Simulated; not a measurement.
# Na: response to strain

Aim: deform Na (equal xx and yy strain of +3 %) and compute stress, forces and field gradients with LAPW, PAW and all-electron datasets made for the crystal.

Program: an electronic-structure code. Level of theory: DFT PBE, scalar-relativistic. These are calculated values, not measurements.

## (1) Starting point

The structure is hexagonal, space group P6_3/mmc (No. 194). Conventional cell: a = 3.767 Å, b = 3.767 Å, c = 6.154 Å, α = 90.00°, β = 90.00°, γ = 120.00°. Na (site symmetry -6m2) has 12 Na at 3.77 Å as nearest neighbours.

Structure file:

```
CELL_PARAMETERS angstrom
3.76700 0.00000 0.00000
-1.88350 3.26232 0.00000
0.00000 0.00000 6.15400
ATOMIC_POSITIONS crystal
Na 0.33333 0.66667 0.25000
Na 0.66667 0.33333 0.75000
```

Atoms are numbered in the order of the input: Na1, Na2.

## (2) The deformed structure

Space group P6_3/mmc before, P6_3/mmc after.

## (3) All-electron LAPW

File input.yaml:

```yaml
crystal:
  lattice:
    - [3.8800110275, 0.0, 0.0]
    - [-1.9400055138, 3.3601881168, 0.0]
    - [0.0, 0.0, 6.154]
  atoms:
    - { symbol: Na, position: [0.3333333333, 0.6666666667, 0.25] }
    - { symbol: Na, position: [0.6666666667, 0.3333333333, 0.75] }
kpoints:
  mp_grid: { grid: [13, 13, 7] }
  band_path:
    path:
      - [0.0, 0.0, 0.0]
      - [0.5, 0.0, 0.0]
      - [0.3333333333, 0.3333333333, 0.0]
      - [0.0, 0.0, 0.0]
      - [0.0, 0.0, 0.5]
      - [0.5, 0.0, 0.5]
      - [0.3333333333, 0.3333333333, 0.5]
      - [0.0, 0.0, 0.5]
      - [0.5, 0.0, 0.5]
    npoints: 5
scf:
  occupations: { method: fermi_dirac, width: 0.05 }
hamiltonian:
  xc: pbe
  pseudopotentials: { kind: all_electron, lapw: { basis_error: 0.00025 } }
output:
  forces: true
  stress: true
  eigenvalues: true
```

Command:

```sh
$ dft run input.yaml --threads 1 --pin off --max-ram 3072MiB --backend cpu --events-out ev --progress --plain --runs-dir out
```

The program printed, cut to the lines that bear on the results:

```text
LAPW: plane waves up to 4.753 Å⁻¹, error target 2.5e-4 eV per atom; small_component_spin mean_spin; Na in spheres of 1.903 Å, 9 of its electrons in bands, Dirac shells []
[...]
Pseudopotentials: kind: all_electron
Pseudopotential: Na, LAPW, valence charge 9, Koelling and Harmon's equation, gaussian nucleus
Functional definition: PBE
[...]
Crystal: 2 atoms, lattice volume = 80.233 Å³
Basis set: ecut = 86.06326069963478 eV, 135 PW (Γ), exchange–correlation at level 2
Bands: 13, of which v1, the nominal top of the filled ones, is band 9 counted from 1 (8 counted from 0)
Symmetry: 24 space group operations
Space group: P63/mmc (ITA 194), of the structure as read, at distance tolerance 4.3e-5 Å
k-points: 84 of 1183
[...]
SCF iter   1: F=—  HF=-8840.138341 eV  |F-HF|=—  |Δ(HF+E_count)|=         —  Δρ=1.75e-3  dr2=3.36e-3  ethr=1.87e-5  ⟨swp⟩=4.2  Hψ=8643  notcnv=0
[...]
SCF iter   7: F=-8840.137690 eV  HF=-8840.137690 eV  |F-HF|=5.64e-9  |Δ(HF+E_count)|=   1.67e-7  Δρ=3.41e-6  dr2=1.85e-8  ethr=1.63e-9  ⟨swp⟩=2.9  Hψ=3488  notcnv=0
[...]
NSCF: frozen V_eff on 41 k-points
SCF converged after 7 iterations
Free energy (F): -8840.137690 eV
[...]
E sigma→0 (E₀):  -8840.133257 eV
Entropy (-TS):   -0.008866 eV (-4.433 meV/atom)
Fermi energy:    1.273196 eV
[...]
--- Forces (eV/Å), atoms counted from 1 ---
  atom   1  Na     0.00000000     0.00000000    -0.00000000
  atom   2  Na     0.00000000    -0.00000000     0.00000000
[...]
--- Stress (GPa, compression-positive) ---
       -0.607548       0.000000      -0.000000
        0.000000      -0.607548      -0.000000
       -0.000000      -0.000000      -0.323776
  P = ⅓ Tr σ = -0.5130 GPa (-5.130 kbar)
--- Band table (eV; the first three rows and the last of 84) ---
  k-point 0: bands = ["-51.7765", "-51.7752", "-23.7130", "-23.6889", "-23.6889", "-23.6847", "-23.6845", "-23.6845", "-1.8342", "1.9534", "2.3328", "10.5997", "10.5997"]
[...]
```

Wall time 6.4 s (1 thread of Intel Xeon Platinum 8488C (Sapphire Rapids), shared host); peak memory 0.28 GiB.

In short: pressure -0.51 GPa; no gap.

## (4) Frozen-core PAW

File input.yaml:

```yaml
crystal:
  lattice:
    - [3.8800110275, 0.0, 0.0]
    - [-1.9400055138, 3.3601881168, 0.0]
    - [0.0, 0.0, 6.154]
  atoms:
    - { symbol: Na, position: [0.3333333333, 0.6666666667, 0.25] }
    - { symbol: Na, position: [0.6666666667, 0.3333333333, 0.75] }
kpoints:
  mp_grid: { grid: [13, 13, 7] }
scf:
  occupations: { method: fermi_dirac, width: 0.05 }
hamiltonian:
  xc: pbe
  pseudopotentials: { kind: paw }
output:
  forces: true
  stress: true
  eigenvalues: true
  efg: { contact_densities: true }
  write_density: true
  write_potential: true
  elf: true
  volumetric_format: npy
```

Command:

```sh
$ dft run input.yaml --threads 1 --pin off --max-ram 3072MiB --backend cpu --events-out ev --progress --plain --runs-dir out
```

The program printed, cut to the lines that bear on the results:

```text
[...]
Pseudopotentials: kind: paw
Pseudopotential: Na, paw, valence charge 9, recommended cutoff 420 eV (normal)
[... 1 set-up line as earlier in the session ...]
[...]
Crystal: 2 atoms, lattice volume = 80.233 Å³
Basis set: ecut = 420 eV, 1581 PW (Γ), exchange–correlation on 54×54×90 points (8 copies of the dense FFT grid, shifted against one another)
Bands: 13, of which v1, the nominal top of the filled ones, is band 9 counted from 1 (8 counted from 0)
[... 2 set-up lines as earlier in the session ...]
k-points: 84 of 1183
[...]
SCF iter   1: F=—  HF=-2972.823737 eV  |F-HF|=—  |Δ(HF+E_count)|=         —  Δρ=5.50e-4  dr2=1.26e-4  ethr=1.77e-3  ⟨swp⟩=4.3  Hψ=5543  notcnv=0
[...]
Fermi energy:    1.408287 eV
[...]
--- Forces (eV/Å), atoms counted from 1 ---
  atom   1  Na     0.00000000    -0.00000000    -0.00000000
  atom   2  Na     0.00000000     0.00000000     0.00000000
[...]
--- Stress (GPa, compression-positive) ---
       -0.615664       0.000000      -0.000000
        0.000000      -0.615664      -0.000000
       -0.000000      -0.000000      -0.332065
  P = ⅓ Tr σ = -0.5211 GPa (-5.211 kbar)
--- PAW observables at the nuclei: V_zz in 10²¹ V/m², potentials from the cell's mean, atoms counted from 1 ---
  atom   1  Na V_zz =    +0.004975   η = 0.0000   by run symmetry: allowed
            electrostatic potential = -971.131116 V   contact ρ = 5906.654193 e/Å³
  atom   2  Na V_zz =    +0.004975   η = 0.0000   by run symmetry: allowed
            electrostatic potential = -971.131116 V   contact ρ = 5906.654193 e/Å³
--- Band table (eV; the first three rows and the last of 84) ---
  k-point 0: bands = ["-51.6376", "-51.6362", "-23.5733", "-23.5492", "-23.5492", "-23.5451", "-23.5448", "-23.5448", "-1.6986", "2.0880", "2.4682", "10.7349", "10.7349"]
[...]
```

Wall time 4 s (1 thread of Intel Xeon Platinum 8488C (Sapphire Rapids), shared host); peak memory 0.43 GiB.

This run gives: pressure -0.52 GPa; no gap.

Density in a lattice plane of the grid's cell (edges 3.88 and 6.15 Å, at 0.333 of the third edge), which holds Na.

Ten even steps from '0' (0.02 e/Å³) to '9' (18.11 e/Å³):
```
0000000000000000
0000000000000000
0000000000010000
0000000002563000
0000000004996100
0000000002563000
0000000000010000
0000000000000000
0000000000000000
0000000000000000
0000000000000000
0000000000000000
0000000000000000
0000000000000000
0000000000000000
0000000000000000
0000000000000000
0000000000000000
0000000000000000
0000000000000000
```
Columns run along the first of these edges and rows up along the second, over one cell in 16 and 20 even steps from the bottom left corner. Atoms in the plane (fractional): Na at (0.67, 0.75).

ELF in the same plane.

Values, 12 rows by 8 columns:
```
0.29 0.51 0.48 0.17 0.03 0.06 0.05 0.05
0.06 0.44 0.34 0.04 0.31 0.61 0.60 0.13
0.04 0.39 0.26 0.04 0.58 0.32 0.47 0.34
0.07 0.44 0.34 0.04 0.31 0.59 0.58 0.14
0.29 0.51 0.48 0.17 0.03 0.05 0.04 0.04
0.48 0.47 0.47 0.46 0.32 0.21 0.23 0.38
0.29 0.16 0.18 0.36 0.52 0.55 0.55 0.49
0.07 0.03 0.04 0.13 0.43 0.56 0.55 0.33
0.04 0.03 0.03 0.08 0.37 0.55 0.53 0.25
0.07 0.03 0.04 0.13 0.43 0.56 0.55 0.33
0.29 0.17 0.19 0.36 0.52 0.55 0.54 0.48
0.48 0.48 0.48 0.47 0.33 0.19 0.22 0.39
```
Columns run along the first of these edges and rows up along the second, over one cell in 8 and 12 even steps from the bottom left corner. Atoms in the plane (fractional): Na at (0.67, 0.75).

Both are smooth fields of the valence electrons: close to the nuclei they are not physical.

Maxima of ELF outside the ion cores: 0.57 between the atoms, 2.2 Å from Na.

## (5) All-electron PAW on datasets made for the crystal

input.yaml, as its differences from that of step 4:

```diff
@@ -14,3 +14,3 @@
   xc: pbe
-  pseudopotentials: { kind: paw }
+  pseudopotentials: { kind: all_electron, datasets: crystal }
 output:
@@ -20,5 +20 @@
   efg: { contact_densities: true }
-  write_density: true
-  write_potential: true
-  elf: true
-  volumetric_format: npy
```

Command:

```sh
$ dft run input.yaml --threads 1 --pin off --max-ram 3072MiB --backend cpu --events-out ev --progress --plain --runs-dir out
```

The program printed, cut to the lines that bear on the results:

```text
[...]
[... 1 set-up line as earlier in the session ...]
Pseudopotential: Na, paw, valence charge 9, recommended cutoff 160 eV (normal), Koelling and Harmon's equation, gaussian nucleus
[... 1 set-up line as earlier in the session ...]
[...]
Crystal: 2 atoms, lattice volume = 80.233 Å³
Basis set: ecut = 160 eV, 379 PW (Γ), exchange–correlation on 36×36×54 points (8 copies of the dense FFT grid, shifted against one another)
Bands: 13, of which v1, the nominal top of the filled ones, is band 9 counted from 1 (8 counted from 0)
[... 2 set-up lines as earlier in the session ...]
k-points: 84 of 1183
[...]
SCF iter   1: F=—  HF=-8840.145017 eV  |F-HF|=—  |Δ(HF+E_count)|=         —  Δρ=3.31e-3  dr2=1.87e-2  ethr=1.06e-4  ⟨swp⟩=6.0  Hψ=7688  notcnv=0
[...]
--- Forces (eV/Å), atoms counted from 1 ---
  atom   1  Na     0.00000000    -0.00000000    -0.00000000
  atom   2  Na     0.00000000     0.00000000     0.00000000
[...]
--- Stress (GPa, compression-positive) ---
       -0.609355       0.000000      -0.000000
        0.000000      -0.609355      -0.000000
       -0.000000      -0.000000      -0.325474
  P = ⅓ Tr σ = -0.5147 GPa (-5.147 kbar)
--- PAW observables at the nuclei: V_zz in 10²¹ V/m², potentials from the cell's mean, atoms counted from 1 ---
  atom   1  Na V_zz =    +0.008850   η = 0.0000   by run symmetry: allowed
            electrostatic potential = -971.097035 V   contact ρ = 5909.494009 e/Å³
  atom   2  Na V_zz =    +0.008850   η = 0.0000   by run symmetry: allowed
            electrostatic potential = -971.097035 V   contact ρ = 5909.494009 e/Å³
--- Band table (eV; the first three rows and the last of 84) ---
  k-point 0: bands = ["-51.7774", "-51.7760", "-23.7139", "-23.6898", "-23.6898", "-23.6856", "-23.6854", "-23.6854", "-1.8342", "1.9534", "2.3328"]
[...]
```

Wall time 6.6 s (1 thread of Intel Xeon Platinum 8488C (Sapphire Rapids), shared host); peak memory 0.37 GiB.

In short: pressure -0.51 GPa; no gap.

## (6) Stress and forces compared

Stress (GPa, compression positive):

```csv
method,xx,yy,zz,yz,xz,xy
LAPW,-0.61,-0.61,-0.32,0.00,0.00,0.00
PAW,-0.62,-0.62,-0.33,0.00,0.00,0.00
crystal datasets,-0.61,-0.61,-0.33,0.00,0.00,0.00
```

| method | pressure (GPa) | Vzz Na1 (10²¹ V/m²) | SCF cycles, all passes |
| --- | --- | --- | --- |
| LAPW | -0.51 | – | 7 |
| PAW | -0.52 | 0.00 | 6 |
| crystal datasets | -0.51 | 0.01 | 10 |

## (7) What came out

| quantity | value |
| --- | --- |
| pressure | LAPW -0.51, PAW -0.52, crystal datasets -0.51 GPa |
| largest shear or deviatoric stress (LAPW) | 0.19 GPa |

**Reading.** The largest part of the stress beyond the pressure is 0.19 GPa in size, in the zz component; the atoms are carried along and not relaxed. No run of the undeformed cell stands beside it, so the pressure holds what the given cell had before the change. PAW: stress within 0.01 GPa of LAPW. Crystal datasets: stress within 0.01 GPa of LAPW.
